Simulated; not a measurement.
**C7H7NO2: a short trajectory**

What does C7H7NO2 do in its first 50 fs at constant energy, with the temperature set to 300 K?

The runs use an electronic-structure code, Gaussian basis; revPBE/def2-SVP.

## 1. The geometry

An earlier PBE0-D4 in a triple-zeta def2 set relaxation fixed the geometry.

SMILES `Cc1cccc([N+](=O)[O-])c1`, 17 atoms, charge 0, spin multiplicity 1.

Atoms are counted from 1 here; the program's logs count them from 0.

Bond lengths: C1–C2 1.498 Å, C1–H11 1.091 Å, C1–H12 1.091 Å, C1–H13 1.094 Å, C2–C3 1.393 Å, C2–C10 1.389 Å, C3–C4 1.387 Å, C3–H14 1.085 Å, C4–C5 1.384 Å, C4–H15 1.083 Å, C5–C6 1.383 Å, C5–H16 1.081 Å, C6–N7 1.467 Å, C6–C10 1.383 Å, N7–O8 1.212 Å, N7–O9 1.212 Å, C10–H17 1.082 Å. Angles: C2–C1–H11 111.3°, C2–C1–H12 111.3°, C2–C1–H13 110.7°, H11–C1–H12 108.4°, H11–C1–H13 107.5°, H12–C1–H13 107.5°, C1–C2–C3 121.0°, C1–C2–C10 120.7°, C3–C2–C10 118.2°, C2–C3–C4 121.4°, C2–C3–H14 119.1°, C4–C3–H14 119.4°, C3–C4–C5 120.3°, C3–C4–H15 119.9°, C5–C4–H15 119.7°, C4–C5–C6 117.9°, C4–C5–H16 122.3°, C6–C5–H16 119.8° and more.

Coordinates:

```xyz
17

C     1.88937   -1.68542   -0.12588
C     0.73940   -0.73533   -0.25799
C     0.12573   -0.51680   -1.48965
C    -0.92171    0.38173   -1.62641
C    -1.38605    1.08643   -0.52951
C    -0.77416    0.86091    0.68967
N    -1.25446    1.59204    1.86766
O    -2.16767    2.37262    1.70835
O    -0.70832    1.37142    2.92701
C     0.27103   -0.03128    0.84382
H     1.81185   -2.50419   -0.84301
H     1.93983   -2.11079    0.87733
H     2.83787   -1.17327   -0.31372
H     0.47543   -1.06458   -2.35854
H    -1.38260    0.53154   -2.59536
H    -2.20196    1.79197   -0.59903
H     0.70640   -0.16699    1.82527
```

## 2. Dynamics

in.yaml reads:

```yaml
crystal:
  periodic: [false, false, false]
  atoms:
    - {symbol: C, position_ang: [1.889371, -1.685416, -0.125884]}
    - {symbol: C, position_ang: [0.739401, -0.735335, -0.257986]}
    - {symbol: C, position_ang: [0.125727, -0.516800, -1.489646]}
    - {symbol: C, position_ang: [-0.921713, 0.381734, -1.626414]}
    - {symbol: C, position_ang: [-1.386046, 1.086433, -0.529512]}
    - {symbol: C, position_ang: [-0.774162, 0.860911, 0.689672]}
    - {symbol: N, position_ang: [-1.254457, 1.592036, 1.867662]}
    - {symbol: O, position_ang: [-2.167670, 2.372618, 1.708349]}
    - {symbol: O, position_ang: [-0.708321, 1.371418, 2.927009]}
    - {symbol: C, position_ang: [0.271031, -0.031280, 0.843818]}
    - {symbol: H, position_ang: [1.811846, -2.504192, -0.843015]}
    - {symbol: H, position_ang: [1.939828, -2.110794, 0.877330]}
    - {symbol: H, position_ang: [2.837870, -1.173266, -0.313716]}
    - {symbol: H, position_ang: [0.475435, -1.064577, -2.358537]}
    - {symbol: H, position_ang: [-1.382600, 0.531536, -2.595362]}
    - {symbol: H, position_ang: [-2.201962, 1.791966, -0.599034]}
    - {symbol: H, position_ang: [0.706403, -0.166994, 1.825267]}
basis:
  gaussian: {orbitals: def2-SVP}
hamiltonian: {xc: {name: revPBE}}
md: {timestep: 1 fs, n_steps: 50, ensemble: nve, temperature: 300, initial_velocities: maxwell_boltzmann, seed: 279}
```

The run is started by

```bash
> dft run in.yaml --threads 2 --pin off --events-out ev --progress --plain --max-ram 22528MiB --backend cuda --devices 0, --max-vram 18GiB
```

The program printed (excerpt; [...] marks lines left out):

```text
Functional definition: revPBE
  name "revPBE"
  cite "Zhang & Yang, Phys. Rev. Lett. 80, 890 (1998) doi:10.1103/PhysRevLett.80.890"
  cite "Perdew, Burke & Ernzerhof, Phys. Rev. Lett. 77, 3865 (1996) doi:10.1103/PhysRevLett.77.3865"
[...]
1970 factors; their error is unknown
[...]
mean field -12941.85553767 eV, -475.6044187047 hartree, gradient 6.0e-6 eV, S^2 0.000000; 0 other end points of the search recorded, 0 dependent functions left out
[...]
reference -12941.85557968 eV, -475.6044202484 hartree; 36, 36 occupied and 139, 139 virtual orbitals, 1970 factors
md step     0: t =     0.00 fs  T =   300.0 K  F+E_penalty+E_count = -12941.85553767 eV  E_kin = 0.581670 eV  conserved = -12941.27386768 eV  (36 SCF iters)
[...]
md step    12: t =    12.00 fs  T =   235.3 K  F+E_penalty+E_count = -12941.72367058 eV  E_kin = 0.456232 eV  conserved = -12941.26743816 eV  (36 SCF iters)
[...]
md step    24: t =    24.00 fs  T =   221.5 K  F+E_penalty+E_count = -12941.69577558 eV  E_kin = 0.429512 eV  conserved = -12941.26626396 eV  (35 SCF iters)
[...]
md step    36: t =    36.00 fs  T =   162.1 K  F+E_penalty+E_count = -12941.58033631 eV  E_kin = 0.314205 eV  conserved = -12941.26613117 eV  (35 SCF iters)
[...]
md step    48: t =    48.00 fs  T =   168.0 K  F+E_penalty+E_count = -12941.58984244 eV  E_kin = 0.325683 eV  conserved = -12941.26415925 eV  (35 SCF iters)
[...]
Atom 1 at     0.808100    -0.763467    -0.295082 Å, force    -0.703883     0.946878     0.373291 eV/Å
Atom 2 at     0.138277    -0.604464    -1.525296 Å, force    -1.167109     1.001963     0.348442 eV/Å
Atom 3 at    -0.940842     0.322293    -1.638954 Å, force    -0.550000     0.286678    -0.572167 eV/Å
Atom 4 at    -1.439726     1.110497    -0.536308 Å, force     1.743679    -0.826369    -0.540198 eV/Å
Atom 5 at    -0.693381     0.986817     0.663069 Å, force    -0.355200    -0.969177     0.027771 eV/Å
Atom 6 at    -1.303237     1.640268     1.925335 Å, force     1.656746    -0.953386    -1.046957 eV/Å
Atom 7 at    -2.195056     2.444847     1.749921 Å, force    -0.817589     0.672710     0.137466 eV/Å
Atom 8 at    -0.814435     1.280325     2.991532 Å, force    -0.131831     0.149112     0.511091 eV/Å
Atom 9 at     0.397822     0.066428     0.796248 Å, force    -0.333575     0.332757    -0.073475 eV/Å
Atom 10 at     1.735342    -2.672494    -0.824868 Å, force     0.175053     0.812024     0.759105 eV/Å
Atom 11 at     1.996873    -2.092538     0.965427 Å, force    -0.000081     0.289780    -1.659393 eV/Å
Atom 12 at     2.919492    -1.294330    -0.465225 Å, force    -1.157107    -0.630415     0.430238 eV/Å
Atom 13 at     0.387818    -1.204914    -2.407599 Å, force     0.174853    -0.114078    -0.063448 eV/Å
Atom 14 at    -1.397084     0.387341    -2.677340 Å, force     0.103359     0.135415     1.063660 eV/Å
Atom 15 at    -2.263680     1.834396    -0.567013 Å, force    -0.127411    -0.151835    -0.239387 eV/Å
Atom 16 at     0.922305    -0.005925     1.771235 Å, force    -0.289497    -0.009964    -0.221301 eV/Å
Dipole moment:     0.379074    -0.458988    -0.651674 e Å
```

Run time: 67 s. Hardware: 1 × H100 (card shared with other runs) with 2 threads of AMD EPYC 7R13, shared host; peak host memory 0.86 GiB.

## 3. Frames and traces

Every 4 steps, with energies from the start:

| time (fs) | T (K) | potential (meV) | conserved (meV) | C1–H13 (Å) |
| --- | --- | --- | --- | --- |
| 0.0 | 300 | 0.0 | 0.00 | 1.094 |
| 4.0 | 194 | 216.5 | 10.52 | 1.210 |
| 8.0 | 188 | 226.7 | 9.38 | 1.042 |
| 12.0 | 235 | 131.9 | 6.43 | 1.144 |
| 16.0 | 182 | 238.9 | 10.50 | 1.194 |
| 20.0 | 175 | 255.6 | 13.04 | 1.029 |
| 24.0 | 222 | 159.8 | 7.60 | 1.177 |
| 28.0 | 209 | 184.2 | 7.99 | 1.157 |
| 32.0 | 166 | 269.1 | 9.96 | 1.035 |
| 36.0 | 162 | 275.2 | 7.74 | 1.196 |
| 40.0 | 184 | 230.4 | 4.92 | 1.113 |
| 44.0 | 163 | 273.1 | 7.64 | 1.070 |
| 48.0 | 168 | 265.7 | 9.71 | 1.203 |

Positions (Å) and forces (eV/Å) at 50.0 fs:

```xyz
17

C     1.898   -1.759   -0.152    1.780   -0.972    0.765
C     0.808   -0.763   -0.295   -0.704    0.947    0.373
C     0.138   -0.604   -1.525   -1.167    1.002    0.348
C    -0.941    0.322   -1.639   -0.550    0.287   -0.572
C    -1.440    1.110   -0.536    1.744   -0.826   -0.540
C    -0.693    0.987    0.663   -0.355   -0.969    0.028
N    -1.303    1.640    1.925    1.657   -0.953   -1.047
O    -2.195    2.445    1.750   -0.818    0.673    0.137
O    -0.814    1.280    2.992   -0.132    0.149    0.511
C     0.398    0.066    0.796   -0.334    0.333   -0.073
H     1.735   -2.672   -0.825    0.175    0.812    0.759
H     1.997   -2.093    0.965    0.000    0.290   -1.659
H     2.919   -1.294   -0.465   -1.157   -0.630    0.430
H     0.388   -1.205   -2.408    0.175   -0.114   -0.063
H    -1.397    0.387   -2.677    0.103    0.135    1.064
H    -2.264    1.834   -0.567   -0.127   -0.152   -0.239
H     0.922   -0.006    1.771   -0.289   -0.010   -0.221
```

## 4. Summary of results

| quantity | value |
| --- | --- |
| length | 50 steps of 1.0 fs |
| temperature, first and last frame | 300, 184 K |
| temperature, second half | mean 178 K, from 144 to 223 K |
| swing of the potential | 314 meV |
| largest change of the conserved energy | 13.63 meV |
| range of C1–H13 | 1.026 to 1.215 Å |

In words: From 300 K at the start the temperature swings between 144 and 300 K: with 17 atoms it has no steady value yet; starting near a minimum, about half of the kinetic energy flows into the potential. The conserved energy moves by 13.63 meV, 4.3 % of the potential's swing. C1–H13 swings most, by 0.19 Å; no bond breaks. A run of 50 fs gives no averages.
